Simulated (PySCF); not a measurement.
# SbCl5: fields and orbitals, part 3 of 3

Aim: take SbCl5 and analyse its density (charges, bond critical points, surface potential), see where an electron leaves and enters and measure its response to a uniform field.

PySCF 2.14.0; Gaussian basis, gas phase. Earlier steps stand in the parts before.

## 5. Response to an electric field (PBE0/def2-tzvp)

The input, input.py:

```python
import numpy as np
from pyscf import gto, scf, dft
from pyscf.scf import atom_ks, atom_hf
from scipy.linalg import block_diag

def solve(mol, dm0=None, hcore=None):
    mf = (dft.UKS if mol.spin else dft.RKS)(mol, xc='pbe0')
    mf.grids.level = 3
    mf = mf.density_fit(auxbasis='def2-universal-jkfit')
    mf.conv_tol, mf.max_cycle = 1e-8, 80
    if hcore is not None:
        mf.get_hcore = lambda *args: hcore
    mf.kernel(dm0)
    if not mf.converged:
        mf = mf.newton().run(mf.mo_coeff, mf.mo_occ, max_cycle=30)
    assert mf.converged, 'SCF not converged'
    return mf

mol = gto.M(atom='''
Cl     2.39032    -0.00094     0.00058
Sb     0.00002    -0.00109    -0.00054
Cl    -0.00039    -2.27324    -0.60614
Cl     0.00164     1.66552    -1.66117
Cl    -0.00152     0.61174     2.27024
Cl    -2.39011     0.00018    -0.00190
''', basis='def2-tzvp', ecp={'Sb': 'def2-tzvp'}, charge=0, spin=0, verbose=4)
field = np.array([0.004, 0.0, 0.0])  # atomic units
mol.set_common_orig(mol.atom_charges() @ mol.atom_coords() / mol.atom_charges().sum())
mf = solve(mol)
out = dict(dm0=mf.make_rdm1(), d0=mf.dip_moment(unit='AU'), e0=mf.e_tot)
for name, sign in (('p', 1), ('m', -1)):
    h = mf.get_hcore() + sign * np.einsum('x,xij->ij', field, mol.intor('int1e_r'))
    mi = solve(mol, mf.make_rdm1(), h)
    out.update({'dm' + name: mi.make_rdm1(), 'd' + name: mi.dip_moment(unit='AU'), 'e' + name: mi.e_tot})
# spherically averaged free atoms, for the promolecule
atom_ks.AtomSphAverageRKS.init_guess_by_vsap = lambda self, mol=None: self.init_guess_by_minao(mol)  # core potentials
atm = atom_ks.get_atm_nrks(mol, xc='pbe0')
pro = block_diag(*[(atm[a[0]][2] * atm[a[0]][3]) @ atm[a[0]][2].T for a in mol._atom])
np.savez('result.npz', pro=pro, **out)
```

The run is started by

```console
$ OMP_NUM_THREADS=1 python input.py
```

Standard output:

```text
[ENV] PYSCF_TMPDIR <dir>
[ENV] PYSCF_MAX_MEMORY 2200
[INPUT] verbose = 4
[INPUT] num. atoms = 6
[INPUT] num. electrons = 108
[INPUT] charge = 0
[INPUT] spin (= nelec alpha-beta = 2S) = 0
[INPUT] symmetry False subgroup None
[INPUT] Mole.unit = angstrom
[INPUT] Symbol           X                Y                Z      unit          X                Y                Z       unit  Magmom
[INPUT]  1 Cl     2.390320000000  -0.000940000000   0.000580000000 AA    4.517050150070  -0.001776342557   0.001096041152 Bohr   0.0
[INPUT]  2 Sb     0.000020000000  -0.001090000000  -0.000540000000 AA    0.000037794522  -0.002059801476  -0.001020452107 Bohr   0.0
[INPUT]  3 Cl    -0.000390000000  -2.273240000000  -0.606140000000 AA   -0.000736993189  -4.295801015406  -1.145438593144 Bohr   0.0
[INPUT]  4 Cl     0.001640000000   1.665520000000  -1.661170000000 AA    0.003099150844   3.147376654986  -3.139156346344 Bohr   0.0
[INPUT]  5 Cl    -0.001520000000   0.611740000000   2.270240000000 AA   -0.002872383709   1.156021059441   4.290131837033 Bohr   0.0
[INPUT]  6 Cl    -2.390110000000   0.000180000000  -0.001900000000 AA   -4.516653307584   0.000340150702  -0.003590479637 Bohr   0.0

nuclear repulsion = 855.274892215092
number of shells = 81
number of NR pGTOs = 406
number of NR cGTOs = 235
basis = def2-tzvp
ecp = {'Sb': 'def2-tzvp'}

******** <class 'pyscf.df.df_jk.DFRKS'> ********
method = DFRKS
initial guess = minao
damping factor = 0
level_shift factor = 0
DIIS = <class 'pyscf.scf.diis.CDIIS'>
diis_start_cycle = 1
diis_space = 8
diis_damp = 0
SCF conv_tol = 1e-08
SCF conv_tol_grad = None
SCF max_cycles = 80
direct_scf = False
XC library pyscf.dft.libxc version 7.0.0
    S. Lehtola, C. Steigemann, M. J.T. Oliveira, and M. A.L. Marques.,  SoftwareX 7, 1–5 (2018)
XC functionals = pbe0
    C. Adamo and V. Barone.,  J. Chem. Phys. 110, 6158 (1999)
    M. Ernzerhof and G. E. Scuseria.,  J. Chem. Phys. 110, 5029 (1999)
radial grids:
    Treutler-Ahlrichs [JCP 102, 346 (1995); DOI:10.1063/1.469408] (M4) radial grids

becke partition: Becke, JCP 88, 2547 (1988); DOI:10.1063/1.454033
pruning grids: <function nwchem_prune at 0xf362a6c4f100>
grids dens level: 3
symmetrized grids: False
atomic radii adjust function: <function treutler_atomic_radii_adjust at 0xf362a6c4f060>
small_rho_cutoff = 0
Set gradient conv threshold to 0.0001
Initial guess from minao.
tot grids = 116360
******** <class 'pyscf.df.df.DF'> ********
auxbasis = def2-universal-jkfit
init E= -2502.70664141817
  HOMO = -0.628285262640723  LUMO = -0.59930930868643  gap/eV = 0.78848
cycle= 1 E= -2538.5858851977  delta_E= -35.9  |g|=  3.3  |ddm|= 15.7
  HOMO = -0.134103882664082  LUMO = 0.141056049350412  gap/eV = 7.48748
cycle= 2 E= -2536.46068466397  delta_E= 2.13  |g|= 4.52  |ddm|= 7.27
  HOMO = -0.331629635384045  LUMO = -0.176347359842779  gap/eV = 4.22545
cycle= 3 E= -2540.6796575302  delta_E= -4.22  |g|= 0.261  |ddm|= 3.58
  HOMO = -0.338556316971195  LUMO = -0.178490440617068  gap/eV = 4.35561
cycle= 4 E= -2540.68233534577  delta_E= -0.00268  |g|= 0.216  |ddm|= 0.346
  HOMO = -0.340843865523409  LUMO = -0.185978357089567  gap/eV = 4.21411
cycle= 5 E= -2540.69294625507  delta_E= -0.0106  |g|= 0.0318  |ddm|= 0.191
  HOMO = -0.341830266268408  LUMO = -0.18364201928928  gap/eV = 4.30452
cycle= 6 E= -2540.69315958847  delta_E= -0.000213  |g|= 0.0155  |ddm|= 0.0554
  HOMO = -0.340750622190762  LUMO = -0.182907256546017  gap/eV = 4.29514
cycle= 7 E= -2540.69322496646  delta_E= -6.54e-05  |g|= 0.00355  |ddm|= 0.0197
  HOMO = -0.340782051765928  LUMO = -0.183030725453833  gap/eV = 4.29263
cycle= 8 E= -2540.69322842841  delta_E= -3.46e-06  |g|= 0.000402  |ddm|= 0.00331
  HOMO = -0.340836885002934  LUMO = -0.183080232061855  gap/eV = 4.29278
cycle= 9 E= -2540.69322845912  delta_E= -3.07e-08  |g|= 0.000114  |ddm|= 0.000402
  HOMO = -0.340839217755462  LUMO = -0.183087108445463  gap/eV = 4.29265
cycle= 10 E= -2540.69322846211  delta_E= -2.99e-09  |g|= 1.13e-05  |ddm|= 0.000132
  HOMO = -0.340836394758195  LUMO = -0.183084792430662  gap/eV = 4.29264
Extra cycle  E= -2540.69322846211  delta_E=    0  |g|= 1.19e-05  |ddm|= 2.5e-05
converged SCF energy = -2540.69322846211
Dipole moment(X, Y, Z, A.U.): -0.00010, -0.00472, -0.00101

******** <class 'pyscf.df.df_jk.DFRKS'> ********
method = DFRKS
initial guess = minao
damping factor = 0
level_shift factor = 0
DIIS = <class 'pyscf.scf.diis.CDIIS'>
diis_start_cycle = 1
diis_space = 8
diis_damp = 0
SCF conv_tol = 1e-08
SCF conv_tol_grad = None
SCF max_cycles = 80
direct_scf = False
XC library pyscf.dft.libxc version 7.0.0
    S. Lehtola, C. Steigemann, M. J.T. Oliveira, and M. A.L. Marques.,  SoftwareX 7, 1–5 (2018)
XC functionals = pbe0
    C. Adamo and V. Barone.,  J. Chem. Phys. 110, 6158 (1999)
    M. Ernzerhof and G. E. Scuseria.,  J. Chem. Phys. 110, 5029 (1999)
radial grids:
    Treutler-Ahlrichs [JCP 102, 346 (1995); DOI:10.1063/1.469408] (M4) radial grids

becke partition: Becke, JCP 88, 2547 (1988); DOI:10.1063/1.454033
pruning grids: <function nwchem_prune at 0xf362a6c4f100>
grids dens level: 3
symmetrized grids: False
atomic radii adjust function: <function treutler_atomic_radii_adjust at 0xf362a6c4f060>
small_rho_cutoff = 0
Overwritten attributes  get_hcore  of <class 'pyscf.df.df_jk.DFRKS'>
Set gradient conv threshold to 0.0001
tot grids = 116360
******** <class 'pyscf.df.df.DF'> ********
auxbasis = def2-universal-jkfit
init E= -2540.69322804959
  HOMO = -0.332137494760971  LUMO = -0.183228700531203  gap/eV = 4.05201
cycle= 1 E= -2540.69346817272  delta_E= -0.00024  |g|= 0.0439  |ddm|= 0.142
  HOMO = -0.340874532587897  LUMO = -0.183085347427919  gap/eV = 4.29366
cycle= 2 E= -2540.69307254523  delta_E= 0.000396  |g|= 0.0598  |ddm|= 0.113
  HOMO = -0.338506254477779  LUMO = -0.183202067787434  gap/eV = 4.22604
cycle= 3 E= -2540.69412590065  delta_E= -0.00105  |g|= 0.00433  |ddm|= 0.0636
  HOMO = -0.338509681788259  LUMO = -0.183122279324465  gap/eV = 4.22831
cycle= 4 E= -2540.69412966029  delta_E= -3.76e-06  |g|= 0.000921  |ddm|= 0.00335
  HOMO = -0.338419591340164  LUMO = -0.183172193017242  gap/eV = 4.22450
cycle= 5 E= -2540.6941298536  delta_E= -1.93e-07  |g|= 0.000551  |ddm|= 0.00165
  HOMO = -0.338418912452173  LUMO = -0.183145843820242  gap/eV = 4.22520
cycle= 6 E= -2540.69412993468  delta_E= -8.11e-08  |g|= 8.72e-05  |ddm|= 0.000674
  HOMO = -0.338427181970101  LUMO = -0.183147982227936  gap/eV = 4.22536
cycle= 7 E= -2540.69412993677  delta_E= -2.1e-09  |g|= 2.8e-05  |ddm|= 0.000103
  HOMO = -0.338427751261634  LUMO = -0.183145769115455  gap/eV = 4.22544
Extra cycle  E= -2540.69412993654  delta_E= 2.35e-10  |g|= 4.29e-05  |ddm|= 7.63e-05
converged SCF energy = -2540.69412993654
Dipole moment(X, Y, Z, A.U.):  0.45079, -0.00470, -0.00101

******** <class 'pyscf.df.df_jk.DFRKS'> ********
method = DFRKS
initial guess = minao
damping factor = 0
level_shift factor = 0
DIIS = <class 'pyscf.scf.diis.CDIIS'>
diis_start_cycle = 1
diis_space = 8
diis_damp = 0
SCF conv_tol = 1e-08
SCF conv_tol_grad = None
SCF max_cycles = 80
direct_scf = False
XC library pyscf.dft.libxc version 7.0.0
    S. Lehtola, C. Steigemann, M. J.T. Oliveira, and M. A.L. Marques.,  SoftwareX 7, 1–5 (2018)
XC functionals = pbe0
    C. Adamo and V. Barone.,  J. Chem. Phys. 110, 6158 (1999)
    M. Ernzerhof and G. E. Scuseria.,  J. Chem. Phys. 110, 5029 (1999)
radial grids:
    Treutler-Ahlrichs [JCP 102, 346 (1995); DOI:10.1063/1.469408] (M4) radial grids

becke partition: Becke, JCP 88, 2547 (1988); DOI:10.1063/1.454033
pruning grids: <function nwchem_prune at 0xf362a6c4f100>
grids dens level: 3
symmetrized grids: False
atomic radii adjust function: <function treutler_atomic_radii_adjust at 0xf362a6c4f060>
small_rho_cutoff = 0
Set gradient conv threshold to 0.0001
tot grids = 116360
******** <class 'pyscf.df.df.DF'> ********
auxbasis = def2-universal-jkfit
init E= -2540.69322887462
  HOMO = -0.332149635709484  LUMO = -0.183232401412781  gap/eV = 4.05224
cycle= 1 E= -2540.69346902879  delta_E= -0.00024  |g|= 0.0439  |ddm|= 0.142
  HOMO = -0.340870633492679  LUMO = -0.183085555255403  gap/eV = 4.29355
cycle= 2 E= -2540.69307348401  delta_E= 0.000396  |g|= 0.0598  |ddm|= 0.113
  HOMO = -0.33851470355287  LUMO = -0.183204091195549  gap/eV = 4.22622
cycle= 3 E= -2540.69412673786  delta_E= -0.00105  |g|= 0.00433  |ddm|= 0.0636
  HOMO = -0.338517409974232  LUMO = -0.183124392197399  gap/eV = 4.22846
cycle= 4 E= -2540.69413049494  delta_E= -3.76e-06  |g|= 0.000919  |ddm|= 0.00334
  HOMO = -0.338427729191653  LUMO = -0.183174353694483  gap/eV = 4.22466
cycle= 5 E= -2540.69413068695  delta_E= -1.92e-07  |g|= 0.000551  |ddm|= 0.00165
  HOMO = -0.338427034628921  LUMO = -0.183147950780636  gap/eV = 4.22536
cycle= 6 E= -2540.69413076784  delta_E= -8.09e-08  |g|= 8.72e-05  |ddm|= 0.000673
  HOMO = -0.338435280802156  LUMO = -0.183150080898301  gap/eV = 4.22553
cycle= 7 E= -2540.69413076994  delta_E= -2.1e-09  |g|= 2.79e-05  |ddm|= 0.000103
  HOMO = -0.338435858548958  LUMO = -0.183147889048527  gap/eV = 4.22560
Extra cycle  E= -2540.69413076971  delta_E= 2.35e-10  |g|= 4.27e-05  |ddm|= 7.6e-05
converged SCF energy = -2540.69413076971
Dipole moment(X, Y, Z, A.U.): -0.45100, -0.00471, -0.00100
Spherically averaged atomic KS for {'Cl', 'Sb'}

******** <class 'pyscf.scf.atom_ks.AtomSphAverageRKS'> ********
method = AtomSphAverageRKS
initial guess = vsap
damping factor = 0
level_shift factor = 0
diis_start_cycle = 1
diis_space = 12
SCF conv_tol = 1e-09
SCF conv_tol_grad = None
SCF max_cycles = 50
direct_scf = True
direct_scf_tol = 1e-13
XC library pyscf.dft.libxc version 7.0.0
    S. Lehtola, C. Steigemann, M. J.T. Oliveira, and M. A.L. Marques.,  SoftwareX 7, 1–5 (2018)
XC functionals = pbe0
    C. Adamo and V. Barone.,  J. Chem. Phys. 110, 6158 (1999)
    M. Ernzerhof and G. E. Scuseria.,  J. Chem. Phys. 110, 5029 (1999)
radial grids:
    Treutler-Ahlrichs [JCP 102, 346 (1995); DOI:10.1063/1.469408] (M4) radial grids

becke partition: Becke, JCP 88, 2547 (1988); DOI:10.1063/1.454033
pruning grids: <function nwchem_prune at 0xf362a6c4f100>
grids dens level: 3
symmetrized grids: False
atomic radii adjust function: <function treutler_atomic_radii_adjust at 0xf362a6c4f060>
User specified grid scheme (100, 434)
small_rho_cutoff = 0
Set gradient conv threshold to 3.16228e-05
tot grids = 23744
init E= 395.35822112422
cycle= 1 E= 395.336340245053  delta_E= -0.0219  |g|=    0  |ddm|= 0.179
cycle= 2 E= 395.336200317116  delta_E= -0.00014  |g|=    0  |ddm|= 0.0329
cycle= 3 E= 395.336187122709  delta_E= -1.32e-05  |g|=    0  |ddm|= 0.0152
cycle= 4 E= 395.336183429549  delta_E= -3.69e-06  |g|=    0  |ddm|= 0.00832
cycle= 5 E= 395.336182019964  delta_E= -1.41e-06  |g|=    0  |ddm|= 0.00409
cycle= 6 E= 395.336181856187  delta_E= -1.64e-07  |g|=    0  |ddm|= 0.00195
cycle= 7 E= 395.336181735629  delta_E= -1.21e-07  |g|=    0  |ddm|= 0.000977
cycle= 8 E= 395.336181730993  delta_E= -4.64e-09  |g|=    0  |ddm|= 0.000329
cycle= 9 E= 395.33618172758  delta_E= -3.41e-09  |g|=    0  |ddm|= 0.000164
cycle= 10 E= 395.336181727449  delta_E= -1.32e-10  |g|=    0  |ddm|= 5.53e-05
Extra cycle  E= 395.336181727391  delta_E= -5.72e-11  |g|=    0  |ddm|= 3.67e-05
Atomic HF for atom  Cl  converged. SCF energy = 395.336181727391

******** <class 'pyscf.scf.atom_ks.AtomSphAverageRKS'> ********
method = AtomSphAverageRKS
initial guess = vsap
damping factor = 0
level_shift factor = 0
diis_start_cycle = 1
diis_space = 12
SCF conv_tol = 1e-09
SCF conv_tol_grad = None
SCF max_cycles = 50
direct_scf = True
direct_scf_tol = 1e-13
XC library pyscf.dft.libxc version 7.0.0
    S. Lehtola, C. Steigemann, M. J.T. Oliveira, and M. A.L. Marques.,  SoftwareX 7, 1–5 (2018)
XC functionals = pbe0
    C. Adamo and V. Barone.,  J. Chem. Phys. 110, 6158 (1999)
    M. Ernzerhof and G. E. Scuseria.,  J. Chem. Phys. 110, 5029 (1999)
radial grids:
    Treutler-Ahlrichs [JCP 102, 346 (1995); DOI:10.1063/1.469408] (M4) radial grids

becke partition: Becke, JCP 88, 2547 (1988); DOI:10.1063/1.454033
pruning grids: <function nwchem_prune at 0xf362a6c4f100>
grids dens level: 3
symmetrized grids: False
atomic radii adjust function: <function treutler_atomic_radii_adjust at 0xf362a6c4f060>
User specified grid scheme (100, 434)
small_rho_cutoff = 0
Set gradient conv threshold to 3.16228e-05
tot grids = 22968
init E= 653.48767899586
cycle= 1 E= 616.032632214883  delta_E= -37.5  |g|=    0  |ddm|= 14.6
cycle= 2 E= 615.838887393632  delta_E= -0.194  |g|=    0  |ddm|= 5.87
cycle= 3 E= 615.167560252876  delta_E= -0.671  |g|=    0  |ddm|= 2.51
cycle= 4 E= 615.164642221908  delta_E= -0.00292  |g|=    0  |ddm|= 0.559
cycle= 5 E= 615.160087618184  delta_E= -0.00455  |g|=    0  |ddm|= 0.249
cycle= 6 E= 615.16004834123  delta_E= -3.93e-05  |g|=    0  |ddm|= 0.06
cycle= 7 E= 615.159986893434  delta_E= -6.14e-05  |g|=    0  |ddm|= 0.0288
cycle= 8 E= 615.15998642598  delta_E= -4.67e-07  |g|=    0  |ddm|= 0.0065
cycle= 9 E= 615.159985693099  delta_E= -7.33e-07  |g|=    0  |ddm|= 0.00317
cycle= 10 E= 615.159985687644  delta_E= -5.45e-09  |g|=    0  |ddm|= 0.00069
cycle= 11 E= 615.159985679085  delta_E= -8.56e-09  |g|=    0  |ddm|= 0.000342
cycle= 12 E= 615.159985678949  delta_E= -1.36e-10  |g|=    0  |ddm|= 2.43e-05
Extra cycle  E= 615.159985678938  delta_E= -1.11e-11  |g|=    0  |ddm|= 3.12e-05
Atomic HF for atom  Sb  converged. SCF energy = 615.159985678938
```

Run time: 2.1 min. Hardware: 1 thread of Arm Neoverse V2, shared host; peak memory 1.3 GiB.

## 6. Post-processing

Change of the density in a field of 0.21 V/Å.

The induced dipole is 1.15 D (along the field); α along this axis, from the fields in both directions, is 113 bohr³ (16.7 Å³).

Electrons gather most on Cl6 (Hirshfeld charge changes by −0.030 e) and leave Cl1 most (+0.030 e); 0.082 electrons are displaced in all.

## 7. Summary of results

What follows sums up all 3 parts.

| quantity | value |
| --- | --- |
| dipole moment (PBE0/def2-tzvp) | 0.01 D |
| HOMO, LUMO (PBE0/def2-tzvp) | -9.28, -4.98 eV |
| polarisability along the field (PBE0/def2-tzvp) | 112.7 bohr³ |

In words: At PBE0/def2-tzvp: The highest Hirshfeld charge is on Sb2 (+0.58 e), the lowest on Cl1 and Cl6 (−0.15 e). All values hold at the given geometry, in the gas phase.
